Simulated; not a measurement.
# GeF (sextet): one geometry, many settings

What do other methods and options give for GeF (sextet) at this geometry, and how long do they take?

Computed with an electronic-structure code, Gaussian basis. Level: the settings change from run to run.

19 further runs of the same task are left out: 6 for a known fault of the program, 7 that didn't finish, 6 set aside as unsound or not needed.

### 1 What is computed

The geometry is a PBE0/def2-TZVP stationary point (not a proven minimum) of the parent state, kept for this charge and spin. No spin-orbit coupling is included. The filled d shell of Ge may be among the frozen orbitals whatever the setting's name suggests; the logs give the count.

2 atoms, charge 0, spin multiplicity 6.

Atoms are counted from 1 here; the program's logs count them from 0.

Bond lengths: Ge1–F2 1.762 Å.

### 2 CASSCF(5,6)/def2-SVP

Input file in.yaml:

```yaml
crystal:
  periodic: [false, false, false]
  atoms:
    - {symbol: Ge, position_ang: [0.000000, 0.000000, 0.000000]}
    - {symbol: F, position_ang: [0.000000, 0.000000, 1.762500]}
basis:
  gaussian: {orbitals: def2-SVP}
magnetization: {spin_polarized: false, initial_magnetization: 5}
hamiltonian: {pseudopotentials: {relativity: none}}
correlation: {active_space: {window: {electrons: 5, orbitals: 6}, states: [{multiplicity: 6, weights: [1, 1, 1]}], root: 1}}
accuracy: high
```

Launch:

```console
$ dft run in.yaml --threads 1 --pin off --events-out ev --progress --plain --max-ram 2393MiB
```

Output:

```text
Functional definition: HF
  name "HF"
  cite "Fock, Z. Phys. 61, 126 (1930) doi:10.1007/BF01340294"
  parent pbe
  exchange = exact_x
  correlation = 0
763 factors; integrals over basis functions are off by at most 4.3e-9 eV
mean field evaluation 1: about -59157.0716 eV, gradient 2.3e1 eV
mean field evaluation 2: about -59157.1122 eV, gradient 2.3e1 eV
mean field evaluation 4: about -59159.5869 eV, gradient 2.6e0 eV
mean field evaluation 8: about -59159.6270 eV, gradient 1.9e-1 eV
mean field evaluation 16: about -59159.6271 eV, gradient 4.6e-8 eV
mean field evaluation 32: about -59159.6252 eV, gradient 6.6e-1 eV
mean field -59159.62708244 eV, -2174.0761954443 hartree, gradient 4.6e-8 eV, S^2 8.750000; 6 other end points of the search recorded, 0 dependent functions left out
reference -59159.62708244 eV, -2174.0761954443 hartree; 23, 18 occupied and 23, 28 virtual orbitals, 763 factors
state -59159.60602912 eV, -2174.0754217489 hartree
state -59154.00546578 eV, -2173.8696048425 hartree
state -59151.25977247 eV, -2173.7687024743 hartree
Total energy: -59154.00546578 eV, -2173.8696048425 hartree
```

Run time: 2.6 s. Hardware: 1 thread of Arm Neoverse V2, shared host.

From the report: 6 determinants; active occupations (of the averaged states) 1.00, 1.00, 1.00, 0.67, 0.67, 0.67.

### 3 BCCD(T) on UHF/cc-pVDZ

Input file in.yaml:

```yaml
crystal:
  periodic: [false, false, false]
  atoms:
    - {symbol: Ge, position_ang: [0.000000, 0.000000, 0.000000]}
    - {symbol: F, position_ang: [0.000000, 0.000000, 1.762500]}
basis:
  gaussian: {orbitals: cc-pVDZ}
magnetization: {spin_polarized: true, initial_magnetization: 5}
correlation: {method: bccd_t, electrons: all}
scf: {lower_state_search: off}
```

Same command.

Output (excerpt; [...] marks lines left out):

```text
Functional definition: HF
  name "HF"
  cite "Fock, Z. Phys. 61, 126 (1930) doi:10.1007/BF01340294"
  parent pbe
[...]
460 factors; integrals over basis functions are off by at most 9.2e-4 eV
[...]
mean field -59168.56501242 eV, -2174.4046583125 hartree, gradient 1.8e-6 eV, S^2 8.755876; 0 other end points of the search recorded, 0 dependent functions left out
reference -59168.56501242 eV, -2174.4046583125 hartree; 23, 18 occupied and 18, 23 virtual orbitals, 460 factors
second order -5.14090421 eV of doubles, -0.00000000 eV of singles
cycle   1  -5.42783518 eV  change   -2.9e-1 eV  update   4.5e-2
[...]
cycle   8  -5.56181002 eV  change   -3.4e-6 eV  update   1.9e-5
perturbative correction -0.09342148 eV, -0.0034331760 hartree
Total energy: -59174.22024391 eV, -2174.6124842366 hartree
Checks for a lower state left out: stability, starts, cluster_reference, orbital_swaps, neighbouring_geometries, increment
```

Wall time 2.5 s (1 thread of Arm Neoverse V2, shared host).

From the report: ⟨S²⟩ of the determinant 8.756 (pure sextet: 8.75); correlation -5.6552 eV; largest double amplitude 0.05.

### 4 MP2 on UHF/cc-pVDZ

Edit in.yaml of step 3 so:

```diff
@@ -8,3 +8,3 @@
 magnetization: {spin_polarized: true, initial_magnetization: 5}
-correlation: {method: bccd_t, electrons: all}
-scf: {lower_state_search: off}
+hamiltonian: {pseudopotentials: {relativity: none}}
+correlation: {method: mp2, electrons: valence}
```

Same command.

Output (excerpt; [...] marks lines left out):

```text
Functional definition: HF
  name "HF"
  cite "Fock, Z. Phys. 61, 126 (1930) doi:10.1007/BF01340294"
  parent pbe
[...]
460 factors; integrals over basis functions are off by at most 9.2e-4 eV
[...]
mean field -59168.56501242 eV, -2174.4046583125 hartree, gradient 1.6e-6 eV, S^2 8.755876; 6 other end points of the search recorded, 0 dependent functions left out
10 core orbitals not correlated: weight in the atoms' cores, before any rotation towards them, 1.000 or more for the frozen orbitals, at most 0.000 for the correlated occupied ones
reference -59168.56501242 eV, -2174.4046583125 hartree; 13, 8 occupied and 18, 23 virtual orbitals, 460 factors
second order -4.86319724 eV of doubles, -0.00000000 eV of singles
Total energy: -59173.42820966 eV, -2174.5833775147 hartree
```

Wall time 0.75 s (1 thread of Arm Neoverse V2, shared host).

From the report: ⟨S²⟩ of the determinant 8.756 (pure sextet: 8.75).

### 5 BCCD(T)/def2-SVPD

Input file in.yaml:

```yaml
crystal:
  periodic: [false, false, false]
  atoms:
    - {symbol: Ge, position_ang: [0.000000, 0.000000, 0.000000]}
    - {symbol: F, position_ang: [0.000000, 0.000000, 1.762500]}
basis:
  gaussian: {orbitals: def2-SVPD}
magnetization: {spin_polarized: false, initial_magnetization: 5}
hamiltonian: {xc: {name: B3LYP}}
correlation: {method: bccd_t, electrons: outside_noble_gas}
accuracy: high
scf: {lower_state_search: off}
```

The command is unchanged.

Output (excerpt; [...] marks lines left out):

```text
Functional definition: B3LYP
  name "B3LYP"
  cite "Stephens, Devlin, Chabalowski & Frisch, J. Phys. Chem. 98, 11623 (1994) doi:10.1021/j100096a001"
  cite "Becke, Phys. Rev. A 38, 3098 (1988) doi:10.1103/PhysRevA.38.3098"
  cite "Lee, Yang & Parr, Phys. Rev. B 37, 785 (1988) doi:10.1103/PhysRevB.37.785"
  cite "Vosko, Wilk & Nusair, Can. J. Phys. 58, 1200 (1980) doi:10.1139/p80-159"
[...]
1037 factors; integrals over basis functions are off by at most 3.8e-9 eV
[...]
mean field -59213.02097075 eV, -2176.0383846478 hartree, gradient 6.8e-8 eV, S^2 8.750000; 0 other end points of the search recorded, 0 dependent functions left out
15 core orbitals not correlated, not the lowest: weight in the atoms' cores, before any rotation towards them, 0.823 or more for the frozen orbitals, at most 0.175 for the correlated occupied ones
reference -59159.36194116 eV, -2174.0664516817 hartree; 8, 3 occupied and 38, 43 virtual orbitals, 1037 factors
second order -4.87274971 eV of doubles, -0.31409861 eV of singles
cycle   1  -5.40330933 eV  change   -2.2e-1 eV  update   5.1e-2
[...]
cycle  23  -5.53993305 eV  change   4.7e-10 eV  update   1.2e-9
perturbative correction -0.09300982 eV, -0.0034180478 hartree
Total energy: -59164.99488402 eV, -2174.2734585139 hartree
Checks for a lower state left out: stability, starts, cluster_reference, orbital_swaps, neighbouring_geometries, increment
```

It took 6 s on 1 thread of Arm Neoverse V2, shared host; peak memory 0.27 GiB.

From the report: correlation -5.6329 eV; largest double amplitude 0.03.

### 6 CCSD(T) on UHF/def2-SVP

Input file in.yaml:

```yaml
crystal:
  periodic: [false, false, false]
  atoms:
    - {symbol: Ge, position_ang: [0.000000, 0.000000, 0.000000]}
    - {symbol: F, position_ang: [0.000000, 0.000000, 1.762500]}
basis:
  gaussian: {orbitals: def2-SVP}
magnetization: {spin_polarized: true, initial_magnetization: 5}
hamiltonian: {pseudopotentials: {relativity: scalar}}
correlation: {method: ccsd_t, electrons: valence}
scf: {omitted_lower_state_checks: [cluster_reference]}
output: {forces: true}
```

Same command.

Output (excerpt; [...] marks lines left out):

```text
Functional definition: HF
  name "HF"
  cite "Fock, Z. Phys. 61, 126 (1930) doi:10.1007/BF01340294"
  parent pbe
[...]
441 factors; integrals over basis functions are off by at most 8.3e-4 eV
[...]
mean field -59628.14284285 eV, -2191.2938320681 hartree, gradient 3.5e-6 eV, S^2 8.756807; 1 other end points of the search recorded, 0 dependent functions left out
10 core orbitals not correlated: weight in the atoms' cores, before any rotation towards them, 1.000 or more for the frozen orbitals, at most 0.000 for the correlated occupied ones
reference -59628.14284285 eV, -2191.2938320681 hartree; 13, 8 occupied and 23, 28 virtual orbitals, 441 factors
second order -7.93711514 eV of doubles, -0.00000000 eV of singles
cycle   1  -7.88538888 eV  change    5.2e-2 eV  update   5.6e-2
[...]
cycle  12  -8.11654316 eV  change    3.2e-7 eV  update   4.8e-7
perturbative correction -0.14565830 eV, -0.0053528437 hartree
[...]
Total energy: -59636.40504431 eV, -2191.5974623712 hartree
Relativity: scalar
Atom 0 at     0.000000     0.000000     0.000000 Å, force     0.000000     0.000000   -10.489736 eV/Å
Atom 1 at     0.000000     0.000000     1.762500 Å, force     0.000000     0.000000    10.489736 eV/Å
Dipole moment:    -0.000000     0.000000     0.484514 e Å
Checks for a lower state left out: cluster_reference
```

Wall time 5.5 s (1 thread of Arm Neoverse V2, shared host).

From the report: ⟨S²⟩ of the determinant 8.757 (pure sextet: 8.75); correlation -8.2622 eV; T1 0.009; largest double amplitude 0.05.

### 7 BCCD on ROHF/cc-pVDZ

Input file in.yaml:

```yaml
crystal:
  periodic: [false, false, false]
  atoms:
    - {symbol: Ge, position_ang: [0.000000, 0.000000, 0.000000]}
    - {symbol: F, position_ang: [0.000000, 0.000000, 1.762500]}
basis:
  gaussian: {orbitals: cc-pVDZ}
magnetization: {spin_polarized: false, initial_magnetization: 5}
correlation: {method: bccd, electrons: all}
output: {forces: true}
```

Same command.

Output (excerpt; [...] marks lines left out):

```text
Functional definition: HF
  name "HF"
  cite "Fock, Z. Phys. 61, 126 (1930) doi:10.1007/BF01340294"
  parent pbe
[...]
460 factors; integrals over basis functions are off by at most 9.2e-4 eV
[...]
mean field -59168.39105988 eV, -2174.3982656746 hartree, gradient 2.3e-6 eV, S^2 8.750000; 6 other end points of the search recorded, 0 dependent functions left out
determinant -59168.39105988 eV, -2174.3982656746 hartree, with singles and doubles -59174.13450838 eV, -2174.6093335141 hartree
determinant -59166.81326609 eV, -2174.3402828224 hartree, with singles and doubles -59172.47290344 eV, -2174.5482706587 hartree
reference -59168.39105988 eV, -2174.3982656746 hartree; 23, 18 occupied and 18, 23 virtual orbitals, 460 factors
second order -5.18719166 eV of doubles, -0.12958839 eV of singles
cycle   1  -5.73779608 eV  change    5.7e-3 eV  update   4.1e-3
[...]
cycle   9  -5.73576162 eV  change   -1.5e-7 eV  update   3.2e-7
[...]
Total energy: -59174.12682150 eV, -2174.6090510265 hartree
Atom 0 at     0.000000     0.000000     0.000000 Å, force     0.000000    -0.000000   -10.928095 eV/Å
Atom 1 at     0.000000     0.000000     1.762500 Å, force    -0.000000    -0.000000    10.928095 eV/Å
Dipole moment:     0.000000     0.000000     0.486464 e Å
```

Wall time 15 s (1 thread of Arm Neoverse V2, shared host); peak memory 0.31 GiB.

From the report: correlation -5.7358 eV; largest double amplitude 0.05.

### 8 The runs in one table

```csv
level,correlated,functions,energy (eV),time
"CASSCF(5,6)/def2-SVP (excited root 1 of an average)",,46,-59154.0055,2.6 s
BCCD(T) on UHF/cc-pVDZ,all,41,-59174.2202,2.5 s
MP2 on UHF/cc-pVDZ,valence,41,-59173.4282,0.75 s
BCCD(T)/def2-SVPD (on B3LYP orbitals),outside noble gas,61,-59164.9949,6 s
CCSD(T) on UHF/def2-SVP (relativity set),valence,46,-59636.4050,5.5 s
BCCD on ROHF/cc-pVDZ,all,41,-59174.1268,15 s
```

### 9 Outcome

| quantity | value |
| --- | --- |
| runs | 6 |
| quickest | MP2 on UHF/cc-pVDZ, 0.75 s |
| slowest | BCCD on ROHF/cc-pVDZ, 15 s |

**Reading.** Total energies in different bases, with other cores or another treatment of relativity can't be set against each other. BCCD on ROHF/cc-pVDZ took 20 times as long as MP2 on UHF/cc-pVDZ; the jobs differ in more than the method.
